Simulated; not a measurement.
**Cs3Sb: optics and band edges**

Aim: levels on a fine mesh, and what follows from them: optical spectra of independent particles, band edges or the Fermi surface. Runs: cell and atoms relaxed (PAW); reference run (PAW); unstrained (PAW); all lengths changed by -0.5 % (PAW); all lengths changed by +0.5 % (PAW); z strained by -0.5 %, x and y held (PAW); z strained by +0.5 %, x and y held (PAW); equal xy, yz and zx engineering shears of -0.5 % (PAW); equal xy, yz and zx engineering shears of +0.5 % (PAW).

Program: an electronic-structure code. Level of theory: DFT PBEsol, frozen-core PAW, scalar-relativistic unless said. These are calculated values, not measurements.

1 further run of the same task is left out (it didn't finish). Runs told in other sessions of the task aren't counted.

### Step 1. The system as given

Symmetry: Fm-3m, No. 225, cubic system. The conventional cell has a = 9.246 Å, b = 9.246 Å, c = 9.246 Å, α = 90.00°, β = 90.00°, γ = 90.00°. Cs (site symmetry -43m) is surrounded by 4 Cs at 4.00 Å and 4 Sb at 4.00 Å. Cs (site symmetry m-3m) has 8 Cs at 4.00 Å in its first shell of neighbours. Around Sb (site symmetry m-3m) lie 8 Cs at 4.00 Å.

As a file:

```cif
data_structure
_symmetry_space_group_name_H-M 'Fm-3m'
_symmetry_Int_Tables_number 225
_cell_length_a 9.2456
_cell_length_b 9.2456
_cell_length_c 9.2456
_cell_angle_alpha 90.000
_cell_angle_beta 90.000
_cell_angle_gamma 90.000
_cell_volume 790.31
loop_
_atom_site_label
_atom_site_type_symbol
_atom_site_symmetry_multiplicity
_atom_site_Wyckoff_symbol
_atom_site_fract_x
_atom_site_fract_y
_atom_site_fract_z
_atom_site_occupancy
Cs1 Cs 8 c 0.25000 0.25000 0.75000 1
Cs2 Cs 4 b 0.50000 0.00000 0.00000 1
Sb1 Sb 4 a 0.00000 0.00000 0.00000 1
```

Cartesian axes are those of the input's lattice vectors. The structure goes back to a database entry.

### Step 2. Cell and atoms relaxed, PAW

input.yaml reads:

```yaml
crystal:
  lattice:
    - [0.0, 4.6227803162, 4.6227803162]
    - [4.6227803162, 0.0, 4.6227803162]
    - [4.6227803162, 4.6227803162, 0.0]
  atoms:
    - { symbol: Cs, position: [0.75, 0.75, 0.75] }
    - { symbol: Cs, position: [0.25, 0.25, 0.25] }
    - { symbol: Cs, position: [0.5, 0.5, 0.5] }
    - { symbol: Sb, position: [0.0, 0.0, 0.0] }
kpoints:
  mp_grid: { grid: [6, 6, 6] }
scf:
  occupations: { method: fermi_dirac, width: 0.08 }
hamiltonian:
  xc: pbesol
  pseudopotentials: { kind: paw }
relax:
  f_tol: 0.002
  max_steps: 80
  cell: {}
output:
  forces: true
  stress: true
```

Command:

```
$ dft run input.yaml --threads 2 --pin off --max-ram 6144MiB --backend cpu --events-out ev --progress --plain --runs-dir out
```

What it wrote:

```text
Engine: dft
Pseudopotentials: kind: paw
Pseudopotential: Cs, paw, valence charge 9, recommended cutoff 420 eV (normal), Cs.paw
Pseudopotential: Sb, paw, valence charge 15, recommended cutoff 420 eV (normal), Sb.paw
Functional definition: PBEsol
  exchange = pbesol_x
  correlation = pbesol_c
Crystal: 4 atoms, lattice volume = 197.579 Å³
Basis set: ecut = 420 eV, 3839 PW (Γ), exchange–correlation on 90×90×90 points (8 copies of the dense FFT grid, shifted against one another)
Bands: 26, of which v1, the nominal top of the filled ones, is band 21 counted from 1 (20 counted from 0)
Symmetry: 48 space group operations
Space group: Fm-3m (ITA 225), of the structure as read, at distance tolerance 5.8e-5 Å
k-points: 16 of 216
Non-local potential: Cs, projectors of the file, l = 0: 3, l = 1: 2, l = 2: 2, l = 3: 2
Non-local potential: Sb, projectors of the file, l = 0: 2, l = 1: 2, l = 2: 2, l = 3: 2
PAW form: soft (Blöchl's): semilocal exchange-correlation on the pseudo side does not see the compensation charge
PAW frozen core: Cs, regenerated for the run's functional, and the local potential with it (the file was generated under x = pbe(κ = 0.804, μ = 0.2195149727645171), c = pbe(β = 0.06672455060314922))
PAW frozen core: Sb, regenerated for the run's functional, and the local potential with it (the file was generated under x = pbe(κ = 0.804, μ = 0.2195149727645171), c = pbe(β = 0.06672455060314922))
PAW one-centre angular grid: Cs, 194 points (default); XC on 64 Gauss nodes
PAW one-centre angular grid: Sb, 590 points (default); XC on 64 Gauss nodes
Initial density: superposition of atomic densities (neutral atoms: chi_scale 0, normalization atom), corrected by the library's trained network
Initial wavefunctions: pseudopotential atomic-orbital guess
Functional: x = pbesol(κ = 0.804, μ = 0.12345679012345678), c = pbesol(β = 0.046)
SCF iter   1: F=—  HF=-23166.989966 eV  |F-HF|=—  |Δ(HF+E_count)|=         —  Δρ=1.54e-3  dr2=5.04e-3  ethr=1.77e-3  ⟨swp⟩=9.9  Hψ=2167  notcnv=0
preconditioner: auto → Resta (q_TF=auto, 2.108 Å⁻¹)  ε∞=3.0  [insulator: Δε(μ)=0.589 eV  Ē_g=9.632 eV  σ=0.080 eV  W_gap=0.88  n_scr=26 (ndim 8)  ℏωp=13.5 eV  f_vac=0.000  D(μ)=0.03/eV (n_scr^D=0)  ε∞_Penn≈3.0]
SCF iter   2: F=—  HF=-23166.990750 eV  |F-HF|=—  |Δ(HF+E_count)|=   7.85e-4  Δρ=8.07e-4  dr2=1.63e-3  ethr=1.20e-5  ⟨swp⟩=2.3  Hψ=807  notcnv=0
SCF iter   3: F=—  HF=-23166.990813 eV  |F-HF|=—  |Δ(HF+E_count)|=   6.30e-5  Δρ=2.10e-4  dr2=2.09e-4  ethr=3.89e-6  ⟨swp⟩=2.1  Hψ=627  notcnv=0
SCF iter   4: F=—  HF=-23166.990770 eV  |F-HF|=—  |Δ(HF+E_count)|=   4.34e-5  Δρ=7.54e-5  dr2=1.63e-5  ethr=4.98e-7  ⟨swp⟩=2.2  Hψ=735  notcnv=0
SCF iter   5: F=—  HF=-23166.990822 eV  |F-HF|=—  |Δ(HF+E_count)|=   5.20e-5  Δρ=2.25e-5  dr2=1.76e-6  ethr=3.88e-8  ⟨swp⟩=2.8  Hψ=690  notcnv=0
SCF iter   6: F=—  HF=-23166.990823 eV  |F-HF|=—  |Δ(HF+E_count)|=   8.81e-7  Δρ=5.83e-6  dr2=1.14e-7  ethr=4.19e-9  ⟨swp⟩=2.0  Hψ=626  notcnv=0
SCF iter   7: F=-23166.990823 eV  HF=-23166.990823 eV  |F-HF|=1.35e-9  |Δ(HF+E_count)|=   3.76e-8  Δρ=1.09e-6  dr2=5.43e-9  ethr=2.38e-10  ⟨swp⟩=4.0  Hψ=1410  notcnv=0
SCF 1 converged in 7 iterations: F = -23166.990823 eV  dr2 = 5.43e-9
relax step   1: F+E_penalty+E_count = -23166.99082272 eV  Δ(F+E_penalty+E_count) = +0.000e0 eV  max|allowed force component| = 2.602e-18 eV/Å  Δτ_max = 0.0000 Å  P = -0.709 GPa  Ω = 197.579 Å³  (7 SCF iters, dr2 threshold 1.00e-7 eV, accepted)
Crystal: 4 atoms, lattice volume = 193.311 Å³
Basis set: ecut = 420 eV, 3767 PW (Γ), exchange–correlation on 90×90×90 points (8 copies of the dense FFT grid, shifted against one another)
Initial density: handed on by an earlier stage of this run
Initial wavefunctions: those handed on with the density
iter 1 solved again at ethr=1.70e-6 eV; its pass at ethr=3.10e-3 eV (dr2=7.16e-4 eV) is discarded
SCF iter   1: F=—  HF=-23167.007626 eV  |F-HF|=—  |Δ(HF+E_count)|=         —  Δρ=4.81e-4  dr2=1.02e-3  ethr=1.70e-6  ⟨swp⟩=2.8  Hψ=2609  notcnv=0
preconditioner: auto → Resta (q_TF=auto, 2.115 Å⁻¹)  ε∞=3.0  [insulator: Δε(μ)=0.673 eV  Ē_g=9.638 eV  σ=0.080 eV  W_gap=0.93  n_scr=26 (ndim 8)  ℏωp=13.6 eV  f_vac=0.000  D(μ)=0.02/eV (n_scr^D=0)  ε∞_Penn≈3.0]
SCF iter   2: F=—  HF=-23167.007349 eV  |F-HF|=—  |Δ(HF+E_count)|=   2.77e-4  Δρ=1.95e-4  dr2=8.58e-5  ethr=1.70e-6  ⟨swp⟩=2.0  Hψ=752  notcnv=0
SCF iter   3: F=—  HF=-23167.007371 eV  |F-HF|=—  |Δ(HF+E_count)|=   2.19e-5  Δρ=7.56e-5  dr2=1.39e-5  ethr=2.04e-7  ⟨swp⟩=3.0  Hψ=642  notcnv=0
SCF iter   4: F=-23167.007370 eV  HF=-23167.007369 eV  |F-HF|=1.10e-7  |Δ(HF+E_count)|=   1.47e-6  Δρ=1.08e-5  dr2=2.97e-7  ethr=9.52e-10  ⟨swp⟩=3.8  Hψ=1857  notcnv=0
SCF 2 converged in 4 iterations: F = -23167.007370 eV  dr2 = 2.97e-7
relax step   2: F+E_penalty+E_count = -23167.00736959 eV  Δ(F+E_penalty+E_count) = -1.655e-2 eV  max|allowed force component| = 2.776e-17 eV/Å  Δτ_max = 0.0000 Å  P = -0.519 GPa  Ω = 193.311 Å³  energy of the carried Pulay correction = +1.348e-4 eV  (4 SCF iters, dr2 threshold 4.00e-7 eV, accepted)
Crystal: 4 atoms, lattice volume = 182.546 Å³
Basis set: ecut = 420 eV, 3527 PW (Γ), exchange–correlation on 90×90×90 points (8 copies of the dense FFT grid, shifted against one another)
iter 1 solved again at ethr=1.06e-5 eV; its pass at ethr=3.10e-3 eV (dr2=4.47e-3 eV) is discarded
SCF iter   1: F=—  HF=-23167.025138 eV  |F-HF|=—  |Δ(HF+E_count)|=         —  Δρ=1.28e-3  dr2=6.36e-3  ethr=1.06e-5  ⟨swp⟩=2.4  Hψ=2638  notcnv=0
eigensolver tolerance schedule calibrated: the retry pair's looser diagonalisation under-reported the residual by θ = 0.30 (0.12/decade); ethr = c·dr2/N_el runs at the constant in force after the calibration composes with the one it found (an armed cap, an earlier calibration), c = 6.9e-2
preconditioner: auto → Resta (q_TF=auto, 2.136 Å⁻¹)  ε∞=3.1  [insulator: Δε(μ)=0.858 eV  Ē_g=9.671 eV  σ=0.080 eV  W_gap=0.98  n_scr=26 (ndim 8)  ℏωp=14.0 eV  f_vac=0.000  D(μ)=0.01/eV (n_scr^D=0)  ε∞_Penn≈3.1]
SCF iter   2: F=—  HF=-23167.023347 eV  |F-HF|=—  |Δ(HF+E_count)|=   1.79e-3  Δρ=5.39e-4  dr2=6.29e-4  ethr=1.04e-5  ⟨swp⟩=2.0  Hψ=752  notcnv=0
SCF iter   3: F=—  HF=-23167.023205 eV  |F-HF|=—  |Δ(HF+E_count)|=   1.42e-4  Δρ=1.94e-4  dr2=8.51e-5  ethr=1.03e-6  ⟨swp⟩=2.7  Hψ=656  notcnv=0
SCF iter   4: F=—  HF=-23167.023236 eV  |F-HF|=—  |Δ(HF+E_count)|=   3.08e-5  Δρ=2.90e-5  dr2=1.92e-6  ethr=1.40e-7  ⟨swp⟩=2.1  Hψ=663  notcnv=0
SCF iter   5: F=-23167.023237 eV  HF=-23167.023237 eV  |F-HF|=4.32e-8  |Δ(HF+E_count)|=   8.47e-7  Δρ=5.62e-6  dr2=6.43e-8  ethr=6.56e-10  ⟨swp⟩=4.9  Hψ=1452  notcnv=0
SCF 3 converged in 5 iterations: F = -23167.023237 eV  dr2 = 6.43e-8
relax step   3: F+E_penalty+E_count = -23167.02323672 eV  Δ(F+E_penalty+E_count) = -1.587e-2 eV  max|allowed force component| = 2.139e-17 eV/Å  Δτ_max = 0.0000 Å  P = +0.092 GPa  Ω = 182.546 Å³  energy of the carried Pulay correction = +4.883e-4 eV  (5 SCF iters, dr2 threshold 4.00e-7 eV, accepted)
Crystal: 4 atoms, lattice volume = 184.089 Å³
Basis set: ecut = 420 eV, 3647 PW (Γ), exchange–correlation on 90×90×90 points (8 copies of the dense FFT grid, shifted against one another)
iter 1 solved again at ethr=9.49e-8 eV; its pass at ethr=3.10e-3 eV (dr2=3.99e-5 eV) is discarded
SCF iter   1: F=—  HF=-23167.023581 eV  |F-HF|=—  |Δ(HF+E_count)|=         —  Δρ=1.90e-4  dr2=1.44e-4  ethr=9.49e-8  ⟨swp⟩=3.3  Hψ=2592  notcnv=0
eigensolver tolerance schedule calibrated: the retry pair's looser diagonalisation under-reported the residual by θ = 0.72 (0.16/decade); ethr = c·dr2/N_el runs at the constant in force after the calibration composes with the one it found (an armed cap, an earlier calibration), c = 3.9e-2
preconditioner: auto → Resta (q_TF=auto, 2.133 Å⁻¹)  ε∞=3.1  [insulator: Δε(μ)=0.857 eV  Ē_g=9.685 eV  σ=0.080 eV  W_gap=0.98  n_scr=26 (ndim 8)  ℏωp=14.0 eV  f_vac=0.000  D(μ)=0.01/eV (n_scr^D=0)  ε∞_Penn≈3.1]
SCF iter   2: F=—  HF=-23167.023539 eV  |F-HF|=—  |Δ(HF+E_count)|=   4.19e-5  Δρ=8.04e-5  dr2=1.40e-5  ethr=9.49e-8  ⟨swp⟩=2.5  Hψ=765  notcnv=0
SCF iter   3: F=—  HF=-23167.023580 eV  |F-HF|=—  |Δ(HF+E_count)|=   4.15e-5  Δρ=2.87e-5  dr2=1.83e-6  ethr=1.30e-8  ⟨swp⟩=2.2  Hψ=644  notcnv=0
SCF iter   4: F=—  HF=-23167.023580 eV  |F-HF|=—  |Δ(HF+E_count)|=   3.05e-7  Δρ=4.22e-6  dr2=4.20e-8  ethr=1.70e-9  ⟨swp⟩=2.0  Hψ=752  notcnv=0
SCF iter   5: F=-23167.023580 eV  HF=-23167.023580 eV  |F-HF|=8.19e-10  |Δ(HF+E_count)|=   1.41e-8  Δρ=8.48e-7  dr2=1.52e-9  ethr=1.96e-11  ⟨swp⟩=4.4  Hψ=1383  notcnv=0
SCF 4 converged in 5 iterations: F = -23167.023580 eV  dr2 = 1.52e-9
relax step   4: F+E_penalty+E_count = -23167.02358014 eV  Δ(F+E_penalty+E_count) = -3.434e-4 eV  max|allowed force component| = 1.677e-17 eV/Å  Δτ_max = 0.0000 Å  P = -0.009 GPa  Ω = 184.089 Å³  energy of the carried Pulay correction = +4.364e-4 eV  (5 SCF iters, dr2 threshold 2.11e-8 eV, accepted)
Initial wavefunctions: pseudopotential atomic-orbital guess (no wavefunctions were taken with the density)
iter 1 solved again at ethr=4.01e-6 eV; its pass at ethr=3.10e-3 eV (dr2=1.68e-3 eV) is discarded
SCF iter   1: F=—  HF=-23167.023044 eV  |F-HF|=—  |Δ(HF+E_count)|=         —  Δρ=2.99e-5  dr2=2.25e-7  ethr=4.01e-6  ⟨swp⟩=3.0  Hψ=3066  notcnv=0
eigensolver tolerance schedule: the retry pair's looser diagonalisation over-reported the residual by 7482.97 of it (diagonalisation noise at an unbounded share of the residual, at the tolerance the schedule requests for it); recorded, not acted on — ethr = c·dr2/N_el stays at c = 1.0e-1
preconditioner: auto → Resta (q_TF=auto, 2.133 Å⁻¹)  ε∞=3.1  [insulator: Δε(μ)=0.853 eV  Ē_g=9.682 eV  σ=0.080 eV  W_gap=0.98  n_scr=26 (ndim 8)  ℏωp=14.0 eV  f_vac=0.000  D(μ)=0.01/eV (n_scr^D=0)  ε∞_Penn≈3.1]
SCF iter   2: F=—  HF=-23167.023090 eV  |F-HF|=—  |Δ(HF+E_count)|=   4.61e-5  Δρ=1.48e-5  dr2=4.88e-8  ethr=5.36e-10  ⟨swp⟩=3.6  Hψ=986  notcnv=0
SCF iter   3: F=—  HF=-23167.023090 eV  |F-HF|=—  |Δ(HF+E_count)|=   1.20e-7  Δρ=2.75e-6  dr2=9.45e-9  ethr=1.16e-10  ⟨swp⟩=2.9  Hψ=752  notcnv=0
SCF iter   4: F=—  HF=-23167.023090 eV  |F-HF|=—  |Δ(HF+E_count)|=   1.94e-9  Δρ=6.58e-7  dr2=8.76e-10  ethr=2.25e-11  ⟨swp⟩=2.4  Hψ=741  notcnv=0
SCF iter   5: F=—  HF=-23167.023090 eV  |F-HF|=—  |Δ(HF+E_count)|=  8.37e-11  Δρ=1.88e-7  dr2=4.79e-11  ethr=2.09e-12  ⟨swp⟩=3.0  Hψ=679  notcnv=0
SCF iter   6: F=-23167.023090 eV  HF=-23167.023090 eV  |F-HF|=1.46e-11  |Δ(HF+E_count)|=  1.46e-11  Δρ=4.15e-8  dr2=3.03e-12  ethr=1.00e-12  ⟨swp⟩=4.0  Hψ=1410  notcnv=0
SCF 5 converged in 6 iterations: F = -23167.023090 eV  dr2 = 3.03e-12
relax step   5: F+E_penalty+E_count = -23167.02309016 eV  Δ(F+E_penalty+E_count) = +4.900e-4 eV  max|allowed force component| = 2.082e-17 eV/Å  Δτ_max = 0.0000 Å  P = -0.008 GPa  Ω = 184.089 Å³  stress off target by 8.04e-3 GPa  SCF on the basis re-selected at this cell (its energy is not comparable with the rows above)  (6 SCF iters)
basis re-selected at this cell: Δ(F+E_penalty+E_count) = +4.900e-4 eV, ΔP = +0.001 GPa vs the last step (what re-selecting the basis moved, of the pressure what is left beyond the Pulay correction that the steps carried, after the strain that the cell walked since its last selection, with what the two solves' SCF thresholds leave and, on support functions, any second-order correction that the steps lacked; it is no measure of the basis error at this ecutwfc). This SCF's stress stands 8.04e-3 GPa from its target on what of the cell is left free (relax.cell.stress_tol is 5.00e-2 GPa) and its largest allowed force component is 2.08e-17 eV/Å (relax.f_tol is 2.00e-3 eV/Å): within both
SCF converged after 6 iterations
Free energy (F): -23167.023090 eV
Harris-Foulkes:  -23167.023090 eV  (|F-HF|=1.46e-11)
Internal energy: -23167.022807 eV  (E = F + TS)
E sigma→0 (E₀):  -23167.022948 eV
Entropy (-TS):   -0.000283 eV (-0.071 meV/atom)
Fermi energy:    7.026638 eV
--- Per-component energies (eV) ---
  E_band       = -324.538050
  E_kinetic    = 636.431838
  E_local      = -2650.852837  (includes V_loc(G=0)·N_el)
  E_nonlocal   = 458.463138
  E_hartree    = 1134.904630
  E_xc         = -656.747301
  E_vxc        = -476.849371  (∫ρ·V_xc dr)
  E_paw        = -19451.416131  (= ΣΔE_a)
  E_vpaw       = -561.540061  (= ΣTr[D̂ρ^β])
  E_aug_tail   = -0.000006  (compensation charges beyond the density's cutoff)
  E_ewald      = -2638.570476
  E_core_change = 0.764337  (= ΣΔE_core)
  E_smearing   = -0.000283  (= −TS)
  E_closure    = 0.000000  (closes the sum)
  Σ components = -23167.023090   (vs F -23167.023090, Δ=0.00e0)
--- Forces (eV/Å), atoms counted from 1 ---
  atom   1  Cs    -0.00000000     0.00000000     0.00000000
  atom   2  Cs     0.00000000     0.00000000    -0.00000000
  atom   3  Cs     0.00000000    -0.00000000     0.00000000
  atom   4  Sb     0.00000000    -0.00000000     0.00000000
  max |Σ_I F_I| component: 1.62e-17 eV/Å
--- Stress (GPa, compression-positive) ---
       -0.008040      -0.000000      -0.000000
       -0.000000      -0.008040      -0.000000
       -0.000000      -0.000000      -0.008040
  P = ⅓ Tr σ = -0.0080 GPa (-0.080 kbar)
--- Relaxed structure (4 steps of the walk, 4 accepted, 1 SCFs on fresh bases) ---
  F+E_penalty+E_count = -23167.02309016 eV   max|allowed force component| = 2.082e-17 eV/Å   (the final SCF, on the basis selected at the relaxed cell)
  cell:  # Å, volume = 184.0893 Å³
    - [-2.2133022267890218e-34, 4.51508748602271, 4.51508748602271]
    - [4.51508748602271, -1.8868799559316479e-34, 4.51508748602271]
    - [4.51508748602271, 4.51508748602271, 2.3327250088100116e-34]
  atoms:
    - { symbol: Cs, position: [0.7500000000000001, 0.7500000000000001, 0.7500000000000001] }
    - { symbol: Cs, position: [0.25, 0.25, 0.25] }
    - { symbol: Cs, position: [0.5, 0.5, 0.5] }
    - { symbol: Sb, position: [1.2043519981133586e-34, -1.2344591028463313e-34, 2.394328531804664e-35] }
```

It took 10 s on 2 threads of Arm Neoverse V1, shared host; peak memory 0.49 GiB.

The steps of the relaxation:

| step | energy from step 1 (eV/cell) | largest force component (eV/Å) | pressure (GPa) | volume (Å³) |
| --- | --- | --- | --- | --- |
| 1 | 0.0000 | 0.0000 | -0.71 | 197.58 |
| 2 | -0.0165 | 0.0000 | -0.52 | 193.31 |
| 3 | -0.0324 | 0.0000 | 0.09 | 182.55 |
| 4 | -0.0328 | 0.0000 | -0.01 | 184.09 |
| 5 | -0.0323 | 0.0000 | -0.01 | 184.09 |

Step 1 is the start. Step 5 repeats the geometry before on a plane-wave basis chosen anew for that cell, so the energy can jump there without any move; the table keeps such jumps.

| input's cell | before | after | change |
| --- | --- | --- | --- |
| a (Å) | 6.538 | 6.385 | -2.3 % |
| b (Å) | 6.538 | 6.385 | -2.3 % |
| c (Å) | 6.538 | 6.385 | -2.3 % |
| volume (Å³/atom) | 49.39 | 46.02 | -6.8 % |

(Continued in part 2 of 3.)
